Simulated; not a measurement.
# BH₇OSi₂: inputs that go wrong

Aim: try 3 inputs for BH₇OSi₂ as typed, read how each ends, and find what has to change.

Computed with an electronic-structure code, Gaussian basis. Level: the settings change from run to run.

### 1 The relaxed structure

The structure was relaxed beforehand with PBE0-D4 in a triple-zeta def2 set.

SMILES `B[SiH](O)[SiH3]`, 11 atoms, charge 0, spin multiplicity 1.

Atoms are counted from 1 here; the program's logs count them from 0.

Bond lengths: B1–Si2 1.984 Å, B1–H5 1.195 Å, B1–H6 1.197 Å, Si2–O3 1.659 Å, Si2–Si4 2.364 Å, Si2–H7 1.496 Å, O3–H8 0.958 Å, Si4–H9 1.488 Å, Si4–H10 1.491 Å, Si4–H11 1.488 Å. Angles: Si2–B1–H5 123.5°, Si2–B1–H6 118.2°, H5–B1–H6 118.1°, B1–Si2–O3 112.4°, B1–Si2–Si4 104.9°, B1–Si2–H7 111.5°, O3–Si2–Si4 111.5°, O3–Si2–H7 110.7°, Si4–Si2–H7 105.4°, Si2–O3–H8 117.2°, Si2–Si4–H9 111.9°, Si2–Si4–H10 109.6°, Si2–Si4–H11 110.2°, H9–Si4–H10 107.9°, H9–Si4–H11 108.6°, H10–Si4–H11 108.6°.

### 2 Attempt 1

in.yaml

```yaml
crystal:
  periodic: [false, false, false]
  atoms:
    - {symbol: B, position_ang: [-1.132795, 1.647121, 0.016260]}
    - {symbol: Si, position_ang: [0.473801, 0.542511, -0.352070]}
    - {symbol: O, position_ang: [0.707435, 0.288774, -1.974395]}
    - {symbol: Si, position_ang: [0.093418, -1.487607, 0.797550]}
    - {symbol: H, position_ang: [-1.966355, 1.893812, -0.803095]}
    - {symbol: H, position_ang: [-1.321827, 2.013219, 1.140270]}
    - {symbol: H, position_ang: [1.698997, 1.130688, 0.274231]}
    - {symbol: H, position_ang: [1.445921, -0.266136, -2.228796]}
    - {symbol: H, position_ang: [-1.229083, -2.078662, 0.456048]}
    - {symbol: H, position_ang: [1.146312, -2.476062, 0.426580]}
    - {symbol: H, position_ang: [0.149475, -1.264857, 2.267918]}
basis:
  gaussian: {orbitals: aug-pcseg-2}
hamiltonian: {xc: {name: PBE1PBE}}
```

Launch:

```console
$ dft run in.yaml --threads 2 --pin off --events-out ev --progress --plain --max-ram 4352MiB
```

The log of the run:

```text
Error: YAML parse error: error: line 17 column 19: hamiltonian.xc: no functional is named "PBE1PBE"; the names, which are not case-sensitive, are SVWN5, SPW92, PBE, PBE0, PBEsol, revPBE, revPBE0, RPBE, rPW86-PBE, HSE06, wPBEh, LC-wPBE, HISS, HF, BLYP, B3LYP, B3LYP5, BHLYP, CAM-B3LYP, r2SCAN, r2SCANh, r2SCAN0, r2SCAN50, B97, wB97, wB97X, wB97X-V, B97M-V, wB97M-V, B2PLYP, B2GP-PLYP, PBE0-DH, PBE-QIDH
  --> <input>:17:19
   |
15 | basis:
16 |   gaussian: {orbitals: aug-pcseg-2}
17 | hamiltonian: {xc: {name: PBE1PBE}}
   |                   ^ hamiltonian.xc: no functional is named "PBE1PBE"; the names, which are not case-sensitive, are SVWN5, SPW92, PBE, PBE0, PBEsol, revPBE, revPBE0, RPBE, rPW86-PBE, HSE06, wPBEh, LC-wPBE, HISS, HF, BLYP, B3LYP, B3LYP5, BHLYP, CAM-B3LYP, r2SCAN, r2SCANh, r2SCAN0, r2SCAN50, B97, wB97, wB97X, wB97X-V, B97M-V, wB97M-V, B2PLYP, B2GP-PLYP, PBE0-DH, PBE-QIDH
```

Run time: 0.05 s. Hardware: 2 threads of Arm Neoverse V2, shared host.

**Diagnosis.** The program refused the input. The method's name isn't one that the program takes here. Cure: name a functional that the program knows.

### 3 Attempt 2

in.yaml

```yaml
crystal:
  periodic: [false, false, false]
  atoms:
    - {symbol: B, position_ang: [-1.132795, 1.647121, 0.016260]}
    - {symbol: Si, position_ang: [0.473801, 0.542511, -0.352070]}
    - {symbol: O, position_ang: [0.707435, 0.288774, -1.974395]}
    - {symbol: Si, position_ang: [0.093418, -1.487607, 0.797550]}
    - {symbol: H, position_ang: [-1.966355, 1.893812, -0.803095]}
    - {symbol: H, position_ang: [-1.321827, 2.013219, 1.140270]}
    - {symbol: H, position_ang: [1.698997, 1.130688, 0.274231]}
    - {symbol: H, position_ang: [1.445921, -0.266136, -2.228796]}
    - {symbol: H, position_ang: [-1.229083, -2.078662, 0.456048]}
    - {symbol: H, position_ang: [1.146312, -2.476062, 0.426580]}
    - {symbol: H, position_ang: [0.149475, -1.264857, 2.267918]}
basis:
  gaussian: {orbitals: aug-cc-pVTZ}
magnetization: {spin_polarized: true, initial_magnetization: 4}
hamiltonian: {xc: {name: SPW92}}
output: {forces: true}
```

Launched as before.

The log of the run, shortened:

```text
Functional definition: SPW92
  name "SPW92"
  cite "Dirac, Proc. Camb. Phil. Soc. 26, 376 (1930) doi:10.1017/S0305004100016108"
  cite "Slater, Phys. Rev. 81, 385 (1951) doi:10.1103/PhysRev.81.385"
  cite "Perdew & Wang, Phys. Rev. B 45, 13244 (1992) doi:10.1103/PhysRevB.45.13244"
[...]
1570 factors; their error is unknown
[...]
mean field -18498.64525898 eV, -679.8126744353 hartree, gradient 6.1e-6 eV, S^2 6.003759; 6 other end points of the search recorded, 0 dependent functions left out
[...]
reference -18498.64534884 eV, -679.8126777377 hartree; 26, 22 occupied and 327, 331 virtual orbitals, 1570 factors
Total energy: -18498.64534884 eV, -679.8126777377 hartree
Atom 0 at    -1.132795     1.647121     0.016260 Å, force    -1.290536     0.864742     0.657681 eV/Å
Atom 1 at     0.473801     0.542511    -0.352070 Å, force    -0.816517    -0.301248    -0.639080 eV/Å
Atom 2 at     0.707435     0.288774    -1.974395 Å, force    -1.431427     1.464907     0.364730 eV/Å
Atom 3 at     0.093418    -1.487607     0.797550 Å, force     0.257514    -0.478726     0.188984 eV/Å
Atom 4 at    -1.966355     1.893812    -0.803095 Å, force     0.307143    -0.368527    -1.118201 eV/Å
Atom 5 at    -1.321827     2.013219     1.140270 Å, force     0.720734    -0.291170     0.603551 eV/Å
Atom 6 at     1.698997     1.130688     0.274231 Å, force     0.711063     0.115437     0.250839 eV/Å
Atom 7 at     1.445921    -0.266136    -2.228796 Å, force     1.527733    -1.285993    -0.563959 eV/Å
Atom 8 at    -1.229083    -2.078662     0.456048 Å, force    -0.264980     0.258863    -0.286704 eV/Å
Atom 9 at     1.146312    -2.476062     0.426580 Å, force     0.293590    -0.093930    -0.037971 eV/Å
Atom 10 at     0.149475    -1.264857     2.267918 Å, force    -0.014315     0.115646     0.580130 eV/Å
Dipole moment:     0.236055    -0.337245     0.286596 e Å
```

Run time: 29 s. Hardware: 2 threads of Arm Neoverse V2, shared host; peak memory 1.2 GiB.

Diagnosis: The run converged, but a converged run isn't a right one. The spin is set far too high for this molecule. It asks for 4 unpaired electrons; the ground state has 0. Its energy belongs to an excited spin state, not the ground state. To mend it, set initial_magnetization back to that of the ground state.

### 4 Attempt 3

in.yaml

```yaml
crystal:
  periodic: [false, false, false]
  atoms:
    - {symbol: B, position_ang: [-0.792956, 1.152985, 0.009756]}
    - {symbol: Si, position_ang: [0.331661, 0.325506, -0.246449]}
    - {symbol: O, position_ang: [0.495204, 0.173264, -1.382076]}
    - {symbol: Si, position_ang: [0.056051, -1.041325, 0.478530]}
    - {symbol: H, position_ang: [-1.179813, 1.325668, -0.481857]}
    - {symbol: H, position_ang: [-0.793096, 1.207931, 0.684162]}
    - {symbol: H, position_ang: [1.189298, 0.791481, 0.191961]}
    - {symbol: H, position_ang: [0.867552, -0.159682, -1.337278]}
    - {symbol: H, position_ang: [-0.737450, -1.247197, 0.319233]}
    - {symbol: H, position_ang: [0.802419, -1.733243, 0.255948]}
    - {symbol: H, position_ang: [0.104632, -0.885400, 1.360751]}
basis:
  gaussian: {orbitals: "6-31G*", final_grid: {core_spheres: 8, valence_spheres: 7, degree: 23}}
hamiltonian: {xc: {name: BLYP}}
accuracy: high
```

Same command.

The log of the run:

```text
Functional definition: BLYP
  name "BLYP"
  cite "Becke, Phys. Rev. A 38, 3098 (1988) doi:10.1103/PhysRevA.38.3098"
  cite "Lee, Yang & Parr, Phys. Rev. B 37, 785 (1988) doi:10.1103/PhysRevB.37.785"
  parameter beta = 0.0042
  parameter a = 0.04918
  parameter b = 0.132
  parameter c = 0.2533
  parameter d = 0.349
  exchange = b88_x(beta = beta)
  correlation = lyp_c(a = a, b = b, c = c, d = d)
1833 factors; integrals over basis functions are off by at most 4.0e-9 eV
mean field evaluation 1: about -18468.2269 eV, gradient 1.0e2 eV
mean field evaluation 2: about -18396.2340 eV, gradient 1.9e2 eV
mean field evaluation 4: about -18487.9524 eV, gradient 2.6e1 eV
mean field evaluation 8: about -18490.3899 eV, gradient 7.2e-1 eV
mean field evaluation 16: about -18490.3809 eV, gradient 1.6e-4 eV
mean field -18490.38086670 eV, -679.5089636209 hartree, gradient 4.8e-9 eV, S^2 0.000000; 0 other end points of the search recorded, 0 dependent functions left out
reference -18490.38092114 eV, -679.5089656215 hartree; 24, 24 occupied and 58, 58 virtual orbitals, 1833 factors
Total energy: -18490.38092114 eV, -679.5089656215 hartree
```

Wall time 1.7 s (2 threads of Arm Neoverse V2, shared host).

Diagnosis: The run converged, but a converged run isn't a right one. The geometry is squeezed well below its size. The shortest distance is 0.50 Å (O3–H8), against 0.96 Å in the relaxed molecule. Its energy is no property of the relaxed molecule. Cure: use the relaxed coordinates.

### 5 How the tries ended

| attempt | level | ended | cause | time |
| --- | --- | --- | --- | --- |
| 1 | PBE1PBE/aug-pcseg-2 | refused | the method's name isn't one that the program takes here | 0.05 s |
| 2 | SPW92/aug-cc-pVTZ | converged | the spin is set far too high for this molecule | 29 s |
| 3 | BLYP/6-31G* | converged | the geometry is squeezed well below its size | 1.7 s |

**Reading.** 1 refused, 2 converged. A refusal costs next to no computing time. The dangerous case is the input that converges on a wrong geometry, charge, spin, basis or grid: often only a look at the input shows it.
